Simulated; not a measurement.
# Y: atomic chains, part 2 of 4

This session works out how chains of single atoms compare in energy, spacing and moment, starting from Y.

DFT PBEsol, scalar-relativistic, plane waves, PAW. The steps go on from the part before.

## (6) Relaxation

Pressure and volume refer to the whole cell with its vacuum; only the period along c may change.

input.yaml

```yaml
crystal:
  lattice:
    - [12.3, 0.0, 0.0]
    - [0.0, 9.3, 0.0]
    - [0.0, 0.0, 6.2648658251]
  atoms:
    - { symbol: "Y", position: [0.3662985952, 0.5, 0.0], spin: 1.5 }
    - { symbol: "Y", position: [0.3662985952, 0.5, 0.5], spin: 1.5 }
    - { symbol: "Y", position: [0.6337014048, 0.5, 0.0], spin: 1.5 }
    - { symbol: "Y", position: [0.6337014048, 0.5, 0.5], spin: 1.5 }
basis:
  ecutwfc: 420
kpoints:
  mp_grid: { grid: [1, 1, 11] }
hamiltonian:
  xc: pbesol
scf:
  occupations: { method: gaussian, width: 0.05 }
output:
  forces: true
  stress: true
  eigenvalues: true
  populations: true
  write_density: true
  write_potential: true
  elf: true
  volumetric_format: npy
magnetization:
  spin_polarized: true
relax:
  adjacent_minimum: "off"
  f_tol: 0.01
  max_steps: 45
  cell: { fix: [a, b, alpha, beta, gamma], stress_tol: 0.03 }
```

The run is started by

```bash
$ dft run input.yaml --threads 2 --pin off --max-ram 5120MiB --backend cpu --events-out ev --progress --plain --runs-dir out
```

What it wrote (excerpt; [...] marks lines left out):

```text
Warning: where an SCF of this run starts from atoms to list the orders of its open shells, Y (sites 0, 1, 2, 3, from 0) starts with 1.00 μB on its 4d shell, in the place of the 1.50 μB that the deck gives it: its open shells can hold no more by Hund's first rule. To start from spheres of [...]
Warning: RAYON_NUM_THREADS=2 ignored (pool sized by the plan → 2); use --threads N
[...]
Pseudopotentials: kind: paw
Pseudopotential: Y, paw, valence charge 11, recommended cutoff 420 eV (normal), Y.paw
Functional definition: PBEsol
[...]
Crystal: 4 atoms, lattice volume = 716.638 Å³
[...]
relax step   2: F+E_penalty+E_count = -15170.28331063 eV  Δ(F+E_penalty+E_count) = -8.334e-2 eV  max|allowed force component| = 1.638e-1 eV/Å  Δτ_max = 0.0743 Å  P = -0.035 GPa  Ω = 723.891 Å³  energy of the carried Pulay correction = -1.784e-5 eV  fix = [a, b, alpha, beta, gamma]  [...]
spin=Collinear: LDOS preconditioning applied to the charge; magnetization (m = ρ↑ − ρ↓) channel mixes plain (no charge-response kernel on spin).
[...]
SCF iter  11: F=—  HF=-15170.307690 eV  |F-HF|=—  |Δ(HF+E_count)|=   5.36e-6  Δρ=1.09e-4 (↑1.09e-4 ↓6.42e-5)  dr2=1.93e-4  dr2_m=3.82e-5  M=3.034 μB ∫|m|=3.046 μB  β_m=0.64  ethr=7.76e-8  ⟨swp⟩=2.9  Hψ=618  notcnv=0  defer=1
```

## (7) More of the same log: ladder chain of atoms

Output, continued:

```text
SCF iter  12: F=—  HF=-15170.307744 eV  |F-HF|=—  |Δ(HF+E_count)|=   5.37e-5  Δρ=2.60e-5 (↑2.60e-5 ↓1.90e-5)  dr2=6.97e-6  dr2_m=2.83e-6  M=3.049 μB ∫|m|=3.059 μB  β_m=0.75  ethr=7.76e-8  ⟨swp⟩=2.9  Hψ=593  notcnv=0  defer=1
SCF iter  13: F=—  HF=-15170.307748 eV  |F-HF|=—  |Δ(HF+E_count)|=   4.77e-6  Δρ=3.46e-6 (↑3.46e-6 ↓1.79e-6)  dr2=2.53e-7  dr2_m=3.31e-8  M=3.057 μB ∫|m|=3.066 μB  β_m=0.88  ethr=1.58e-8  ⟨swp⟩=3.0  Hψ=602  notcnv=0  defer=1
iter 14 did not close the SCF: its close was put off for a magnetic moment that had not settled (scf_convergence_deferred on its scf_iter line)
SCF iter  14: F=-15170.307749 eV  HF=-15170.307749 eV  |F-HF|=6.64e-9  |Δ(HF+E_count)|=   1.76e-7  Δρ=1.12e-6 (↑1.12e-6 ↓1.10e-6)  dr2=4.02e-8  dr2_m=4.81e-9  M=3.056 μB ∫|m|=3.065 μB  β_m=0.87  ethr=5.74e-10  ⟨swp⟩=11.4  Hψ=2564  notcnv=0
iter 15 did not close the SCF: its close was put off until two iterations running show no level that it waits for move by more than its bar (scf_convergence_deferred on its scf_iter line)
SCF iter  15: F=-15170.307749 eV  HF=-15170.307749 eV  |F-HF|=8.64e-10  |Δ(HF+E_count)|=   2.17e-8  Δρ=3.45e-7 (↑2.54e-7 ↓3.45e-7)  dr2=4.67e-9  dr2_m=3.55e-10  M=3.056 μB ∫|m|=3.065 μB  β_m=0.94  ethr=9.14e-11  ⟨swp⟩=7.3  Hψ=2061  notcnv=0
SCF iter  16: F=-15170.307749 eV  HF=-15170.307749 eV  |F-HF|=2.42e-10  |Δ(HF+E_count)|=   1.59e-9  Δρ=1.10e-7 (↑1.10e-7 ↓1.04e-7)  dr2=1.30e-10  dr2_m=6.20e-11  M=3.056 μB ∫|m|=3.065 μB  ethr=1.06e-11  ⟨swp⟩=6.7  Hψ=1937  notcnv=0
the search or the solves at the SCF's close seem to have found levels that the self-consistency loop had missed (the run counts 1). By its estimate they hold under 1e-12 electrons; where the run keeps them, the occupations were computed again with them
SCF 3 converged in 16 iterations: F = -15170.307749 eV  dr2 = 1.30e-10
relax step   3: F+E_penalty+E_count = -15170.30774863 eV  Δ(F+E_penalty+E_count) = -2.444e-2 eV  max|allowed force component| = 4.063e-2 eV/Å  Δτ_max = 0.0794 Å  P = +0.097 GPa  Ω = 728.121 Å³  energy of the carried Pulay correction = -2.817e-5 eV  fix = [a, b, alpha, beta, gamma]  reactions: a +0.048, b -0.040 GPa  (16 SCF iters, dr2 threshold 4.00e-7 eV, accepted)
[... 16 lines left out ...]
relax step   4: F+E_penalty+E_count = -15170.31837603 eV  Δ(F+E_penalty+E_count) = -1.063e-2 eV  max|allowed force component| = 8.588e-2 eV/Å  Δτ_max = 0.0011 Å  P = +0.072 GPa  Ω = 735.965 Å³  energy of the carried Pulay correction = -4.716e-5 eV  fix = [a, b, alpha, beta, gamma]  reactions: a +0.110, b -0.037 GPa  (9 SCF iters, dr2 threshold 1.98e-7 eV, accepted)
[... 18 lines left out ...]
relax step   5: F+E_penalty+E_count = -15170.28953995 eV  Δ(F+E_penalty+E_count) = +2.884e-2 eV  max|allowed force component| = 1.998e-1 eV/Å  Δτ_max = 0.0516 Å  P = -0.206 GPa  Ω = 754.601 Å³  energy of the carried Pulay correction = -9.146e-5 eV  fix = [a, b, alpha, beta, gamma]  (10 SCF iters, dr2 threshold 4.00e-7 eV, rejected (line search))
[... 19 lines left out ...]
relax step   6: F+E_penalty+E_count = -15170.32289416 eV  Δ(F+E_penalty+E_count) = -4.518e-3 eV  max|allowed force component| = 2.052e-2 eV/Å  Δτ_max = 0.0155 Å  P = -0.028 GPa  Ω = 741.659 Å³  energy of the carried Pulay correction = -6.081e-5 eV  fix = [a, b, alpha, beta, gamma]  reactions: a -0.028, b -0.034 GPa  (12 SCF iters, accepted)
[... 11 lines left out ...]
relax step   7: F+E_penalty+E_count = -15170.32305119 eV  Δ(F+E_penalty+E_count) = -1.570e-4 eV  max|allowed force component| = 1.490e-3 eV/Å  Δτ_max = 0.0031 Å  P = -0.011 GPa  Ω = 740.997 Å³  energy of the carried Pulay correction = -5.923e-5 eV  fix = [a, b, alpha, beta, gamma]  reactions: a +0.000, b -0.035 GPa  (6 SCF iters, dr2 threshold 2.63e-8 eV, accepted)
Initial wavefunctions: pseudopotential atomic-orbital guess (no wavefunctions were taken with the density)
iter 1 solved again at ethr=1.24e-6 eV; its pass at ethr=3.10e-3 eV (dr2=5.45e-4 eV) is discarded
SCF iter   1: F=—  HF=-15170.322819 eV  |F-HF|=—  |Δ(HF+E_count)|=         —  Δρ=3.47e-6 (↑3.32e-6 ↓3.47e-6)  dr2=4.29e-8  dr2_m=5.11e-9  M=2.927 μB ∫|m|=3.005 μB  β_m=0.65  ethr=1.24e-6  ⟨swp⟩=4.8  Hψ=2721  notcnv=0
eigensolver tolerance schedule: the retry pair's looser diagonalisation over-reported the residual by 12711.10 of it (diagonalisation noise at an unbounded share of the residual, at the tolerance the schedule requests for it); recorded, not acted on — ethr = c·dr2/N_el stays at c = 1.0e-1
preconditioner: auto → Resta (q_TF=auto, 1.704 Å⁻¹)  ε∞=10.2  [insulator: Δε(μ)=0.055 eV  Ē_g=1.561 eV  σ=0.050 eV  W_gap=0.57  n_scr=64 (ndim 8)  ℏωp=4.7 eV  f_vac=0.599  D(μ)=5.86/eV (n_scr^D=20)  ε∞_Penn≈10.2  vacuum switching on, ρ_ref=1.8e-4 e/Å³]
spin=Collinear: Resta preconditioning applied to the charge; magnetization (m = ρ↑ − ρ↓) channel mixes plain (no charge-response kernel on spin).
SCF iter   2: F=—  HF=-15170.323084 eV  |F-HF|=—  |Δ(HF+E_count)|=   2.65e-4  Δρ=1.25e-6 (↑1.19e-6 ↓1.25e-6)  dr2=1.24e-8  dr2_m=7.90e-10  M=2.927 μB ∫|m|=3.005 μB  β_m=0.53  ethr=9.74e-11  ⟨swp⟩=5.2  Hψ=1001  notcnv=0
SCF iter   3: F=—  HF=-15170.323097 eV  |F-HF|=—  |Δ(HF+E_count)|=   1.32e-5  Δρ=6.62e-7 (↑6.15e-7 ↓6.62e-7)  dr2=7.65e-9  dr2_m=3.01e-10  M=2.927 μB ∫|m|=3.005 μB  β_m=0.76  ethr=2.82e-11  ⟨swp⟩=3.8  Hψ=532  notcnv=0
SCF iter   4: F=—  HF=-15170.323102 eV  |F-HF|=—  |Δ(HF+E_count)|=   4.67e-6  Δρ=1.15e-7 (↑1.15e-7 ↓1.14e-7)  dr2=1.45e-9  dr2_m=1.08e-11  M=2.927 μB ∫|m|=3.005 μB  β_m=0.88  ethr=1.74e-11  ⟨swp⟩=3.7  Hψ=530  notcnv=0
SCF iter   5: F=—  HF=-15170.323102 eV  |F-HF|=—  |Δ(HF+E_count)|=   1.16e-7  Δρ=5.06e-8 (↑5.06e-8 ↓4.42e-8)  dr2=1.30e-10  dr2_m=4.03e-12  M=2.927 μB ∫|m|=3.005 μB  β_m=0.94  ethr=3.29e-12  ⟨swp⟩=2.8  Hψ=468  notcnv=0
SCF iter   6: F=—  HF=-15170.323096 eV  |F-HF|=—  |Δ(HF+E_count)|=   5.69e-6  Δρ=4.37e-8 (↑4.00e-8 ↓4.37e-8)  dr2=1.08e-10  dr2_m=5.48e-12  M=2.927 μB ∫|m|=3.005 μB  β_m=0.97  ethr=1.00e-12  ⟨swp⟩=4.2  Hψ=594  notcnv=0
SCF iter   7: F=—  HF=-15170.323096 eV  |F-HF|=—  |Δ(HF+E_count)|=   7.73e-9  Δρ=3.46e-8 (↑2.69e-8 ↓3.46e-8)  dr2=7.04e-11  dr2_m=2.94e-12  M=2.927 μB ∫|m|=3.005 μB  β_m=0.99  ethr=1.00e-12  ⟨swp⟩=2.3  Hψ=441  notcnv=0
SCF iter   8: F=—  HF=-15170.323096 eV  |F-HF|=—  |Δ(HF+E_count)|=   4.35e-9  Δρ=1.41e-8 (↑1.29e-8 ↓1.41e-8)  dr2=1.92e-11  dr2_m=5.55e-13  M=2.927 μB ∫|m|=3.005 μB  β_m=0.99  ethr=1.00e-12  ⟨swp⟩=2.2  Hψ=440  notcnv=0
SCF iter   9: F=-15170.323096 eV  HF=-15170.323096 eV  |F-HF|=7.64e-11  |Δ(HF+E_count)|=  5.13e-10  Δρ=6.72e-9 (↑6.72e-9 ↓5.59e-9)  dr2=2.70e-12  dr2_m=8.92e-14  M=2.928 μB ∫|m|=3.005 μB  ethr=1.00e-12  ⟨swp⟩=7.3  Hψ=1420  notcnv=0
SCF 8 converged in 9 iterations: F = -15170.323096 eV  dr2 = 2.70e-12
relax step   8: F+E_penalty+E_count = -15170.32309603 eV  Δ(F+E_penalty+E_count) = -4.484e-5 eV  max|allowed force component| = 1.527e-3 eV/Å  Δτ_max = 0.0000 Å  P = -0.011 GPa  Ω = 740.997 Å³  fix = [a, b, alpha, beta, gamma]  reactions: a +0.000, b -0.035 GPa  stress off target by 1.37e-3 GPa on what of the cell is left free  SCF on the basis re-selected at this cell (its energy is not comparable with the rows above)  (9 SCF iters)
basis re-selected at this cell: Δ(F+E_penalty+E_count) = -4.484e-5 eV, ΔP = -0.000 GPa vs the last step (what re-selecting the basis moved, of the pressure what is left beyond the Pulay correction that the steps carried, after the strain that the cell walked since its last selection, with what the two solves' SCF thresholds leave and, on support functions, any second-order correction that the steps lacked; it is no measure of the basis error at this ecutwfc). This SCF's stress stands 1.37e-3 GPa from its target on what of the cell is left free (relax.cell.stress_tol is 3.00e-2 GPa) and its largest allowed force component is 1.53e-3 eV/Å (relax.f_tol is 1.00e-2 eV/Å): within both
WARN: The output density's exchange-correlation potential varies sharply where the density is thin. Do not read a vacuum level from v_tot or v_xc, or from such a field of the output density. On a cell that repeats whose density bears no net charge and no dipole along the vacuum's axis use v_es (v_loc + v_h of the components); under efield.dipole_correction with no amplitude use v_es + v_field, which holds any external_charges[].barrier, or the levels of the report's work_function block, which leave it out; under a non-zero efield.amplitude the vacuum is tilted and has no level; on a cell that repeats and bears such a dipole with no correction it is tilted too, and efield.dipole_correction with no amplitude gives each side of its ramp a level where efield: is served; in a cell that repeats whose density bears a net charge (total_charge, or a fill off its count) it is curved and has none; of a slab under crystal.periodic whose density bears no net charge use v_es, which has a level on each side, short of where the two are joined; of another it falls or rises all the way out and has none; of a slab beside external_charges read slab_vacuum_level instead, which it has where they leave it neutral. The grid or the basis barely resolves most such structure, and the values can differ between equally converged runs; as a rule a tighter scf.convergence.dr2_threshold does not remove it. Where the density itself ripples (under the LDA too) a higher basis.ecutwfc lessens it. The files hold the spikes' plane waves up to the density's cutoff. Files: v_tot_of_output_density and the like, and their columns of v_z.tsv (output.write_potential); v_xc_of_output_density and the like, and their columns of v_comp_z.tsv (output.write_potential_components). Measured: with its Gaussian average of σ = 0.25 Å subtracted twice, the exchange-correlation potential is over 0.1 eV at 32887 of the grid points where the equally averaged density (valence and model cores) is under 1e-3 e/Å³, and 2.30 eV at the most among them, at an averaged density of 2.4e-4 e/Å³. The input density's (outcome.potential() and, of a run that writes arrays, v_tot and v_xc) is over 0.1 eV, so measured, at 32883 points of its own thin density, 2.30 eV at the most. See output.write_potential in the manual, Limitations
an SCF from antiferromagnetic starting moments (-1.50, 1.50, -1.50, 1.50 Bohr magnetons, atom by atom) was not made, so that it is not known whether that order lies lower: the deck asks for what bars it, or types moments that do (magnetization.spin_polarized, in the input reference, names some of the keys), or the run goes by scf.lower_state_search: light, the default, which as a rule tries one only behind a close that has lost an order of both signs, or on which an open d or half-filled 4f shell of a PAW file has lost a moment that was set nearer to Hund's than to what is left; or, under a Hubbard U, one that names an f shell that the input leaves bare beside given moments, or a larger moment for a shell of low spin that is given one. standard, with a start from the atoms, tries one behind each close (in a relaxation, ahead of its steps or at their end). To set out from that order, type those moments (crystal.atoms[].spin; where shells were raised to Hund's moment, beside crystal.symmetry.detect: false) under scf.lower_state_search: light. The bands of the close that named these starting moments, or of the one ahead of a search that led to it (under cold or Methfessel-Paxton smearing those of the Gaussian ahead of it) read a cost of +18.79 meV for the turn to them, carried on from a small turn (+18.79 by the pairs of d shells alone)
SCF converged after 9 iterations
Magnetization: 2.9275 μB (23.4638 up, 20.5362 down)
Absolute magnetization: 3.0055 μB (∫|ρ↑−ρ↓|, with the PAW one-centre terms)
Spin contamination: 0.0809 ħ² per cell (⟨S²⟩ above its minimum at these occupations)
Per-site moments (μB) at R_I (Å): [(0.3421743386263628, 1.2392655949959526), (0.34217433862636276, 1.2392655949959526), (0.34217433862636265, 1.2392655949959526), (0.34217433862636265, 1.2392655949959526)]
Free energy (F): -15170.323096 eV
Harris-Foulkes:  -15170.323096 eV  (|F-HF|=7.64e-11)
Internal energy: -15170.315780 eV  (E = F + TS)
E sigma→0 (E₀):  -15170.319438 eV
Entropy (-TS):   -0.007316 eV (-1.829 meV/atom)
Fermi energy:    -0.623768 eV
--- Per-component energies (eV) ---
  E_band       = -949.936316
  E_kinetic    = 1215.483083
  E_local      = -7693.821173  (includes V_loc(G=0)·N_el)
  E_nonlocal   = 210.788689
  E_hartree    = 3159.055261
  E_xc         = -677.896071
  E_vxc        = -780.852925  (∫ρ·V_xc dr)
  E_paw        = -11094.531503  (= ΣΔE_a)
  E_vpaw       = -219.644549  (= ΣTr[D̂ρ^β])
  E_aug_tail   = 0.000010  (compensation charges beyond the density's cutoff)
  E_ewald      = -289.989166
  E_core_change = 0.595091  (= ΣΔE_core)
  E_smearing   = -0.007316  (= −TS)
  E_closure    = 0.000000  (closes the sum)
  Σ components = -15170.323096   (vs F -15170.323096, Δ=0.00e0)
--- Forces (eV/Å), atoms counted from 1 ---
  atom   1  Y     -0.00152697    -0.00000000     0.00000000
  atom   2  Y     -0.00152697    -0.00000000     0.00000000
  atom   3  Y      0.00152697    -0.00000000     0.00000000
  atom   4  Y      0.00152697    -0.00000000     0.00000000
  max |Σ_I F_I| component: 4.44e-27 eV/Å
--- Stress (GPa, compression-positive) ---
        0.000488       0.000000       0.000000
        0.000000      -0.034643       0.000000
        0.000000       0.000000       0.001372
  P = ⅓ Tr σ = -0.0109 GPa (-0.109 kbar)
--- Band table (eV; the first three rows and the last of 12) ---
  k-point 0 ↑: bands = ["-44.2304", "-44.1590", "-44.1474", "-44.0778", "-24.6216", "-24.5281", "-24.4502", "-24.4245", "-24.3537", "-24.3407", "-24.3385", "-24.2598", "-23.9363", "-23.8650", "-23.7203", "-23.6517", "-3.7590", "-2.3638", "-1.9855", "-1.4008", "-1.2920", "-1.2686", "-0.9935", "-0.6843", "-0.4748", "-0.2806", "-0.1215", "-0.0075", "0.0990", "0.1714"]
  k-point 1 ↑: bands = ["-44.2290", "-44.1605", "-44.1460", "-44.0792", "-24.6198", "-24.5300", "-24.4362", "-24.4228", "-24.3424", "-24.3403", "-24.3369", "-24.2614", "-23.9348", "-23.8665", "-23.7361", "-23.6667", "-3.7104", "-2.3060", "-1.9665", "-1.3867", "-1.2576", "-1.2487", "-1.0416", "-0.6623", "-0.4453", "-0.2451", "-0.1393", "-0.0331", "0.0956", "0.1404"]
  k-point 2 ↑: bands = ["-44.2248", "-44.1647", "-44.1420", "-44.0834", "-24.6143", "-24.5357", "-24.4179", "-24.3954", "-24.3475", "-24.3323", "-24.3009", "-24.2661", "-23.9307", "-23.8707", "-23.7818", "-23.7105", "-3.5689", "-2.1377", "-1.9276", "-1.3455", "-1.1945", "-1.1590", "-1.1568", "-0.5943", "-0.3591", "-0.1855", "-0.1367", "-0.1191", "0.0385", "0.0807"]
  k-point 5 ↓: bands = ["-43.9955", "-43.9854", "-43.9200", "-43.9102", "-24.1981", "-24.1847", "-24.1704", "-24.1586", "-24.0960", "-24.0848", "-23.9413", "-23.8594", "-23.8390", "-23.7612", "-23.5869", "-23.5768", "-2.2010", "-1.8130", "-1.0510", "-0.7256", "-0.7150", "-0.5081", "-0.4595", "-0.4054", "0.1693", "0.1909", "0.2606", "0.2658", "0.3129", "0.3908"]
--- Relaxed structure (7 steps of the walk, 6 accepted, 1 SCFs on fresh bases) ---
  F+E_penalty+E_count = -15170.32309603 eV   max|allowed force component| = 1.527e-3 eV/Å   (the final SCF, on the basis selected at the relaxed cell)
  cell:  # Å, volume = 740.9972 Å³
    - [12.3, 3.288912318305441e-139, 0.0]
    - [2.4867385821333824e-139, 9.3, 0.0]
    - [0.0, 0.0, 6.477814784013117]
  atoms:
    - { symbol: Y, position: [0.37787478738645464, 0.5, 3.002124887943053e-38] }
    - { symbol: Y, position: [0.37787478738645464, 0.5, 0.5] }
    - { symbol: Y, position: [0.6221252126135455, 0.5, -3.002124887943053e-38] }
    - { symbol: Y, position: [0.6221252126135455, 0.5, 0.5] }
--- Löwdin populations: 4 sites ---
  site symbol       q [e]    m [muB]
     0      Y     10.9371     0.6961
     1      Y     10.9371     0.6961
     2      Y     10.9371     0.6961
     3      Y     10.9371     0.6961
  spilling = 0.005721 (of n_electrons = 44.000000)
```

It took 2.2 min on 2 threads of AMD EPYC 7R43 (Zen 3), shared host; peak memory 1 GiB.

Relaxation path:

```
step  energy from step 1 (eV/cell)  largest force component (eV/Å)  pressure (GPa)  volume (Å³)
   1                        0.0000                          0.3173           -0.02       716.64
   2                       -0.0833                          0.1638           -0.04       723.89
   3                       -0.1078                          0.0406            0.10       728.12
   4                       -0.1184                          0.0859            0.07       735.97
  5x                       -0.0896                          0.1998           -0.21       754.60
   6                       -0.1229                          0.0205           -0.03       741.66
   7                       -0.1231                          0.0015           -0.01       741.00
   8                       -0.1231                          0.0015           -0.01       741.00
```

Step 1 is the start. Step 8 repeats the geometry before on a plane-wave basis chosen anew for that cell, so the energy can jump there without any move; the table keeps such jumps. 1 step was tried and not accepted (marked x).

| input's cell | before | after | change |
| --- | --- | --- | --- |
| a (Å) | 12.300 | 12.300 | +0.0 % |
| b (Å) | 9.300 | 9.300 | +0.0 % |
| c (Å) | 6.265 | 6.478 | +3.4 % |
| volume (Å³/atom) | 179.16 | 185.25 | +3.4 % |

The largest move, 0.14 Å, apart from the change of the cell, is shared by several atoms, Y1 among them.

Per atom:

```
atom  moment in the atom's sphere (μB)  Löwdin electrons
  Y1                              0.34             10.94
  Y2                              0.34             10.94
  Y3                              0.34             10.94
  Y4                              0.34             10.94
```

The Löwdin counts miss 0.25 of the 44 electrons, which the atomic orbitals do not span, so they are no charges.

Density in a lattice plane of the grid's cell (edges 12.30 and 6.48 Å, at 0.500 of the third edge), which holds Y.

Values in e/Å³, 6 rows by 12 columns:
```
0.00 0.00 0.01 0.05 0.27 0.30 0.13 0.30 0.27 0.05 0.01 0.00
0.00 0.00 0.01 0.05 0.25 0.27 0.13 0.27 0.25 0.05 0.01 0.00
0.00 0.00 0.01 0.06 2.86 3.16 0.20 3.16 2.86 0.06 0.01 0.00
0.00 0.00 0.01 0.05 0.25 0.27 0.13 0.27 0.25 0.05 0.01 0.00
0.00 0.00 0.01 0.05 0.27 0.30 0.13 0.30 0.27 0.05 0.01 0.00
0.00 0.00 0.01 0.06 2.91 3.20 0.21 3.20 2.91 0.06 0.01 0.00
```
Columns run along the first of these edges and rows up along the second, over one cell in 12 and 6 even steps from the bottom left corner. Atoms in the plane (fractional): Y at (0.38, 0.00), Y at (0.38, 0.50), Y at (0.62, 1.00), Y at (0.62, 0.50).

ELF in the same plane.

Ten even steps from '0' (0.00) to '9' (0.83):
```
000145228983438982254100
000257752224642225775200
000257752224642225775200
000145228982428982254100
000133159595359595133100
000145228982428982254100
000257752224642225775200
000257752224642225775200
000145228983438982254100
000133159596369595133100
```
Columns run along the first of these edges and rows up along the second, over one cell in 24 and 10 even steps from the bottom left corner. Atoms in the plane (fractional): Y at (0.38, 0.00), Y at (0.38, 0.50), Y at (0.62, 1.00), Y at (0.62, 0.50).

Both are smooth fields of the valence electrons: close to the nuclei they are not physical.

Spin density (up less down) in a lattice plane of the grid's cell (edges 12.30 and 6.48 Å, at 0.500 of the third edge), which holds Y.

Values in e/Å³, 6 rows by 12 columns:
```
0.00 0.00 0.00 0.00 0.01 0.02 0.01 0.02 0.01 0.00 0.00 0.00
0.00 0.00 0.00 0.00 0.01 0.02 0.01 0.02 0.01 0.00 0.00 0.00
0.00 0.00 0.00 0.02 0.09 0.04 0.12 0.04 0.09 0.02 0.00 0.00
0.00 0.00 0.00 0.00 0.01 0.02 0.01 0.02 0.01 0.00 0.00 0.00
0.00 0.00 0.00 0.00 0.01 0.02 0.01 0.02 0.01 0.00 0.00 0.00
0.00 0.00 0.00 0.03 0.09 0.04 0.12 0.04 0.09 0.03 0.00 0.00
```
Columns run along the first of these edges and rows up along the second, over one cell in 12 and 6 even steps from the bottom left corner. Atoms in the plane (fractional): Y at (0.38, 0.00), Y at (0.38, 0.50), Y at (0.62, 1.00), Y at (0.62, 0.50).

Outside the cores ELF peaks at 0.76 outside the outer layer, 2.3 Å from Y.

[end of part 2 of 4]
